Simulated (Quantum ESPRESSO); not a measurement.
**IrPt3 under changes of volume**

One of the cells (15.422 Å³/atom); the others are scaled copies at fixed shape and fractional positions:

```xyz
4
Lattice="3.9513 0.0000 0.0000 0.0000 3.9513 0.0000 0.0000 0.0000 3.9513" Properties=species:S:1:pos:R:3 pbc="T T T"
Pt    1.9756    1.9756    0.0000
Pt    1.9756    0.0000    1.9756
Pt    0.0000    1.9756    1.9756
Ir    0.0000    0.0000    0.0000
```

The cell comes from a database or a generator and needn't be the stable form of this composition.

- Program: Quantum ESPRESSO 7.5
- Functional: PBEsol
- Potentials or basis: GBRV 1.5 PBEsol
- Cutoff: 612 eV
- Density cutoff: 4898 eV
- k mesh: 7 × 7 × 7
- Occupations: fermi-dirac, width 0.05 eV
- Spin: no spin polarisation

| volume (Å³/atom) | energy over the lowest point (meV/atom) | pressure (GPa) |
| --- | --- | --- |
| 14.497 | 4.84 | 5.6 |
| 14.805 | 0.00 | -1.2 |
| 15.114 | 7.51 | -7.2 |
| 15.422 | 25.84 | -12.5 |
| 15.731 | ? | ? |
| 16.039 | 89.71 | -21.1 |
| 16.347 | 133.00 | -24.5 |

**Question.** What does the run at 15.731 Å³/atom give?

**Answer.** Energy over the lowest point 53.59 meV/atom; pressure -17.1 GPa.

Worked out: A Birch-Murnaghan fit of order 3 (a polynomial in V^(-2/3)) to the other rows has its minimum at 14.77 Å³/atom with B0 = V·E''(V) = 312 GPa and B' = 5.3. It gives 53.68 meV/atom at 15.731 Å³/atom, against the run's 53.59, and -dE/dV = -16.7 GPa, against -17.1.

Energies are extrapolated to zero smearing.

Timing: 7 timed runs behind this (PBEsol single point; inputs of 4 atoms) needed 23 to 36 s of wall time each (median 28 s), on 2 MPI ranks of Intel Xeon Platinum 8488C (Sapphire Rapids). Launch command: `OMP_NUM_THREADS=1 mpirun -n 2 pw.x -nk 2 -in pw.in > pw.out`. The hosts were shared with other jobs, which can slow a run.
